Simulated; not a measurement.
# FGeH3OSi: a spread of methods and bases, part 2 of 2

Gaussian basis; the settings change from run to run. The steps go on from the part before.

## Step 7: HSE06/pcseg-2

This run has charge -1, multiplicity 2, finite nuclei, relativity set to none, high accuracy, the search for lower states set to off.

The input, in.yaml:

```yaml
crystal:
  periodic: [false, false, false]
  atoms:
    - {symbol: F, position_ang: [0.890026, -1.599508, 1.603397]}
    - {symbol: Ge, position_ang: [-0.347298, -2.244761, 0.524792]}
    - {symbol: O, position_ang: [-0.643985, -0.769820, -0.402737]}
    - {symbol: Si, position_ang: [-0.078482, 0.783745, -0.427166]}
    - {symbol: H, position_ang: [-0.796317, 1.505014, -1.507400]}
    - {symbol: H, position_ang: [-0.342184, 1.454231, 0.871234]}
    - {symbol: H, position_ang: [1.379539, 0.802998, -0.707721]}
basis:
  gaussian: {orbitals: pcseg-2, nuclear_model: gaussian}
total_charge: -1
magnetization: {spin_polarized: true, initial_magnetization: 1}
hamiltonian: {xc: {name: HSE06}, pseudopotentials: {relativity: none}}
accuracy: high
scf: {lower_state_search: off}
```

Launch:

```
> dft run in.yaml --threads 4 --pin off --events-out ev --progress --plain --max-ram 10444MiB
```

Log:

```text
Functional definition: HSE06
  name "HSE06"
  cite "Heyd, Scuseria & Ernzerhof, J. Chem. Phys. 118, 8207 (2003) doi:10.1063/1.1564060"
  cite "Krukau, Vydrov, Izmaylov & Scuseria, J. Chem. Phys. 125, 224106 (2006) doi:10.1063/1.2404663"
  cite "Heyd & Scuseria, J. Chem. Phys. 120, 7274 (2004) doi:10.1063/1.1668634"
  cite "Ernzerhof & Perdew, J. Chem. Phys. 109, 3313 (1998) doi:10.1063/1.476928"
  cite "Perdew, Burke & Ernzerhof, Phys. Rev. Lett. 77, 3865 (1996) doi:10.1103/PhysRevLett.77.3865"
  parent pbe
  parameter a = 0.25
  parameter omega = 0.11/bohr
  # The whole range is PBE's own exchange, as in plane waves. The composition of these papers is wPBEh.
  exchange = pbe_x - a*pbe_x_sr(omega) + a*exact_x_sr(omega)
  correlation = pbe_c
these checks for a lower state are left out or cut short: stability, starts, cluster_reference, orbital_swaps, neighbouring_geometries, increment
3082 factors; integrals over basis functions are off by at most 6.5e-9 eV
109 factors; integrals over basis functions are off by at most 1.8e-9 eV
mean field evaluation 1: about -69197.8986 eV, gradient 2.1e1 eV
mean field evaluation 2: about -69194.8087 eV, gradient 3.6e1 eV
mean field evaluation 4: about -69199.2845 eV, gradient 1.0e0 eV
mean field evaluation 8: about -69199.3495 eV, gradient 1.1e-1 eV
mean field evaluation 16: about -69199.3495 eV, gradient 3.6e-5 eV
mean field -69199.34951609 eV, -2543.0291897125 hartree, gradient 7.3e-8 eV, S^2 0.755404; 0 other end points of the search recorded, 0 dependent functions left out
reference -69199.34952007 eV, -2543.0291898590 hartree; 34, 33 occupied and 145, 146 virtual orbitals, 3082 factors
Total energy: -69199.34952007 eV, -2543.0291898590 hartree
Checks for a lower state left out: stability, starts, cluster_reference, orbital_swaps, neighbouring_geometries, increment
```

Wall time 9 s (4 threads of Arm Neoverse V1, shared host); peak memory 0.92 GiB.

⟨S²⟩ 0.755.

## Step 8: r2SCANh/def2-mTZVPP

in.yaml, as its differences from that of step 7:

```diff
@@ -11,7 +11,4 @@
 basis:
-  gaussian: {orbitals: pcseg-2, nuclear_model: gaussian}
-total_charge: -1
-magnetization: {spin_polarized: true, initial_magnetization: 1}
-hamiltonian: {xc: {name: HSE06}, pseudopotentials: {relativity: none}}
-accuracy: high
-scf: {lower_state_search: off}
+  gaussian: {orbitals: def2-mTZVPP}
+hamiltonian: {xc: {name: r2SCANh}}
+output: {forces: true}
```

Same command.

Log:

```text
Functional definition: r2SCANh
  name "r2SCANh"
  cite "Bursch, Neugebauer, Ehlert & Grimme, J. Chem. Phys. 156, 134105 (2022) doi:10.1063/5.0086040"
  cite "Furness, Kaplan, Ning, Perdew & Sun, J. Phys. Chem. Lett. 11, 8208 (2020) doi:10.1021/acs.jpclett.0c02405"
  cite "Furness, Kaplan, Ning, Perdew & Sun, J. Phys. Chem. Lett. 11, 9248 (2020) doi:10.1021/acs.jpclett.0c03077"
  parent r2scan
  parameter a = 0.1
  parameter k0 = 0.174
  parameter k1 = 0.065
  parameter a1 = 4.9479
  exchange = (1 - a)*r2scan_x(k0 = k0, k1 = k1, a1 = a1) + a*exact_x
  correlation = r2scan_c
1099 factors; their error is unknown
mean field evaluation 1: about -69202.1329 eV, gradient 6.9e1 eV
mean field evaluation 2: about -69154.0090 eV, gradient 1.6e2 eV
mean field evaluation 4: about -69209.1801 eV, gradient 1.8e1 eV
mean field evaluation 8: about -69209.6332 eV, gradient 1.8e-1 eV
mean field evaluation 16: about -69209.7331 eV, gradient 1.9e-5 eV
mean field -69209.73306094 eV, -2543.4107779476 hartree, gradient 1.9e-5 eV, S^2 0.000000; 0 other end points of the search recorded, 0 dependent functions left out
the calculation of the forces begins
reference -69209.73307122 eV, -2543.4107783255 hartree; 33, 33 occupied and 93, 93 virtual orbitals, 1099 factors
Total energy: -69209.73307122 eV, -2543.4107783255 hartree
Atom 0 at     0.890026    -1.599508     1.603397 Å, force     0.044272     0.055400     0.025374 eV/Å
Atom 1 at    -0.347298    -2.244761     0.524792 Å, force    -0.049278    -0.024283    -0.043447 eV/Å
Atom 2 at    -0.643985    -0.769820    -0.402737 Å, force    -0.059803    -0.130877    -0.011561 eV/Å
Atom 3 at    -0.078482     0.783745    -0.427166 Å, force     0.094919     0.171004     0.033170 eV/Å
Atom 4 at    -0.796317     1.505014    -1.507400 Å, force     0.034330    -0.036234     0.052434 eV/Å
Atom 5 at    -0.342184     1.454231     0.871234 Å, force     0.011457    -0.033954    -0.067990 eV/Å
Atom 6 at     1.379539     0.802998    -0.707721 Å, force    -0.075896    -0.001056     0.012021 eV/Å
Dipole moment:    -0.178235    -0.176410    -0.121214 e Å
```

It took 2.9 s on 4 threads of Arm Neoverse V1, shared host.

Largest force 0.198 eV/Å, dipole 1.34 D.

## Step 9: B2GP-PLYP/def2-mTZVPP

Options: finite nuclei, high accuracy.

in.yaml, as its differences from that of step 8:

```diff
@@ -11,4 +11,4 @@
 basis:
-  gaussian: {orbitals: def2-mTZVPP}
-hamiltonian: {xc: {name: r2SCANh}}
-output: {forces: true}
+  gaussian: {orbitals: def2-mTZVPP, nuclear_model: gaussian}
+hamiltonian: {xc: {name: B2GP-PLYP}}
+accuracy: high
```

The command is unchanged.

Log:

```text
Functional definition: B2GP-PLYP
  name "B2GP-PLYP"
  cite "Karton, Tarnopolsky, Lamère, Schatz & Martin, J. Phys. Chem. A 112, 12868 (2008) doi:10.1021/jp801805p"
  cite "Becke, Phys. Rev. A 38, 3098 (1988) doi:10.1103/PhysRevA.38.3098"
  cite "Lee, Yang & Parr, Phys. Rev. B 37, 785 (1988) doi:10.1103/PhysRevB.37.785"
  parameter a = 0.65
  parameter c = 0.36
  exchange = (1 - a)*b88_x + a*exact_x
  correlation = (1 - c)*lyp_c + c*(mp2_os + mp2_ss)
2430 factors; integrals over basis functions are off by at most 4.4e-9 eV
mean field evaluation 1: about -69176.9468 eV, gradient 5.6e1 eV
mean field evaluation 2: about -69176.9648 eV, gradient 5.6e1 eV
mean field evaluation 4: about -69182.1634 eV, gradient 4.2e0 eV
mean field evaluation 8: about -69182.2047 eV, gradient 3.4e-1 eV
mean field evaluation 16: about -69182.2051 eV, gradient 1.0e-4 eV
mean field -69182.20506435 eV, -2542.3991427320 hartree, gradient 5.2e-8 eV, S^2 0.000000; 0 other end points of the search recorded, 0 dependent functions left out
16 core orbitals not correlated: weight in the atoms' cores, before any rotation towards them, 1.000 or more for the frozen orbitals, at most 0.000 for the correlated occupied ones
reference -69182.20508351 eV, -2542.3991434361 hartree; 17, 17 occupied and 93, 93 virtual orbitals, 2430 factors
second order -22.98896002 eV of doubles, -0.00000000 eV of singles
Total energy: -69190.48110912 eV, -2542.7032817674 hartree
```

Run time: 6 s. Hardware: 4 threads of Arm Neoverse V1, shared host; peak memory 0.53 GiB.

## Step 10: B3LYP5/cc-pVTZ

Set apart from the defaults: atoms shaken by 0.03 Å.

The input, in.yaml:

```yaml
crystal:
  periodic: [false, false, false]
  atoms:
    - {symbol: F, position_ang: [0.824474, -1.615146, 1.637514]}
    - {symbol: Ge, position_ang: [-0.300059, -2.247874, 0.510872]}
    - {symbol: O, position_ang: [-0.614690, -0.751259, -0.434507]}
    - {symbol: Si, position_ang: [-0.050660, 0.806169, -0.458538]}
    - {symbol: H, position_ang: [-0.816940, 1.541841, -1.555271]}
    - {symbol: H, position_ang: [-0.309186, 1.447839, 0.942641]}
    - {symbol: H, position_ang: [1.421443, 0.850697, -0.744788]}
basis:
  gaussian: {orbitals: cc-pVTZ}
hamiltonian: {xc: {name: B3LYP5}}
output: {forces: true}
```

The command is unchanged.

Log:

```text
Functional definition: B3LYP5
  name "B3LYP5"
  cite "Stephens, Devlin, Chabalowski & Frisch, J. Phys. Chem. 98, 11623 (1994) doi:10.1021/j100096a001"
  cite "Becke, Phys. Rev. A 38, 3098 (1988) doi:10.1103/PhysRevA.38.3098"
  cite "Lee, Yang & Parr, Phys. Rev. B 37, 785 (1988) doi:10.1103/PhysRevB.37.785"
  cite "Vosko, Wilk & Nusair, Can. J. Phys. 58, 1200 (1980) doi:10.1139/p80-159"
  parameter a0 = 0.2
  parameter ax = 0.72
  parameter ac = 0.81
  exchange = (1 - a0 - ax)*slater_x + ax*b88_x + a0*exact_x
  correlation = (1 - ac)*vwn5_c + ac*lyp_c
1191 factors; their error is unknown
mean field evaluation 1: about -69201.4506 eV, gradient 7.1e1 eV
mean field evaluation 2: about -69153.2072 eV, gradient 1.6e2 eV
mean field evaluation 4: about -69208.9166 eV, gradient 1.7e1 eV
mean field evaluation 8: about -69209.3334 eV, gradient 1.2e-1 eV
mean field evaluation 16: about -69209.5164 eV, gradient 2.3e-4 eV
mean field -69209.51638023 eV, -2543.4028150783 hartree, gradient 5.5e-5 eV, S^2 0.000000; 0 other end points of the search recorded, 0 dependent functions left out
the calculation of the forces begins
reference -69209.51662713 eV, -2543.4028241519 hartree; 33, 33 occupied and 146, 146 virtual orbitals, 1191 factors
Total energy: -69209.51662713 eV, -2543.4028241519 hartree
Atom 0 at     0.824474    -1.615146     1.637514 Å, force     1.053248     0.597680     1.025424 eV/Å
Atom 1 at    -0.300059    -2.247874     0.510872 Å, force    -1.144797    -0.425667    -1.183103 eV/Å
Atom 2 at    -0.614690    -0.751259    -0.434507 Å, force     0.107939    -0.439188     0.107783 eV/Å
Atom 3 at    -0.050660     0.806169    -0.458538 Å, force    -0.307388     0.872979     0.582890 eV/Å
Atom 4 at    -0.816940     1.541841    -1.555271 Å, force     0.394822    -0.274126     0.569297 eV/Å
Atom 5 at    -0.309186     1.447839     0.942641 Å, force     0.188690    -0.333809    -1.122630 eV/Å
Atom 6 at     1.421443     0.850697    -0.744788 Å, force    -0.292513     0.002131     0.020338 eV/Å
Dipole moment:    -0.112765    -0.238825    -0.093449 e Å
```

Run time: 2.8 s. Hardware: 4 threads of Arm Neoverse V1, shared host; peak memory 0.46 GiB.

Largest force 1.700 eV/Å, dipole 1.35 D.

## Step 11: All runs side by side

| level | charge | multiplicity | geometry | functions | energy (eV) | time |
| --- | --- | --- | --- | --- | --- | --- |
| B97/ANO-RCC-VTZP | 0 | 1 | relaxed | 179 | -69822.518 | 8 s |
| B3LYP5/cc-pVTZ-DK | 0 | 1 | relaxed | 179 | -69822.304 | 3.8 s |
| MP2/def2-TZVPP | 0 | 1 | relaxed, point charge | 194 | -69151.516 | 10 s |
| RPBE/aug-cc-pVTZ | 0 | 1 | relaxed | 270 | -69210.605 | 3.2 s |
| HF/cc-pVTZ-DK | 0 | 1 | relaxed | 179 | -69743.359 | 2.2 s |
| HSE06/pcseg-2 | -1 | 2 | relaxed | 179 | -69199.350 | 9 s |
| r2SCANh/def2-mTZVPP | 0 | 1 | relaxed | 126 | -69209.733 | 2.9 s |
| B2GP-PLYP/def2-mTZVPP | 0 | 1 | relaxed | 126 | -69190.481 | 6 s |
| B3LYP5/cc-pVTZ | 0 | 1 | shaken | 179 | -69209.517 | 2.8 s |

## Step 12: Results

The summary covers parts 1 to 2.

```
                                         quantity                 value
                                             runs                     9
                                         quickest  HF/cc-pVTZ-DK, 2.2 s
                                          slowest  MP2/def2-TZVPP, 10 s
spread of total energies, same state and geometry              632.0 eV
                  dipole, same state and geometry        1.34 to 1.69 D
```

**Reading.** MP2/def2-TZVPP took 5 times as long as HF/cc-pVTZ-DK. The jobs differ in tasks and options as well as level. The totals spread over 632 eV; they can't be compared across methods or bases. Some of these runs are scalar-relativistic and others not, which shifts the totals of all-electron atoms past neon by eV; core potentials, where a basis has them, take the core out of the total altogether. At the PBE0-D4/def2-TZVP geometry and in the same state, runs without warnings or point charges leave forces up to 0.78 eV/Å (HF/cc-pVTZ-DK), against 1.7 eV/Å where the atoms were moved. At that geometry and state the dipole changes by 26 % between the lowest and highest value.
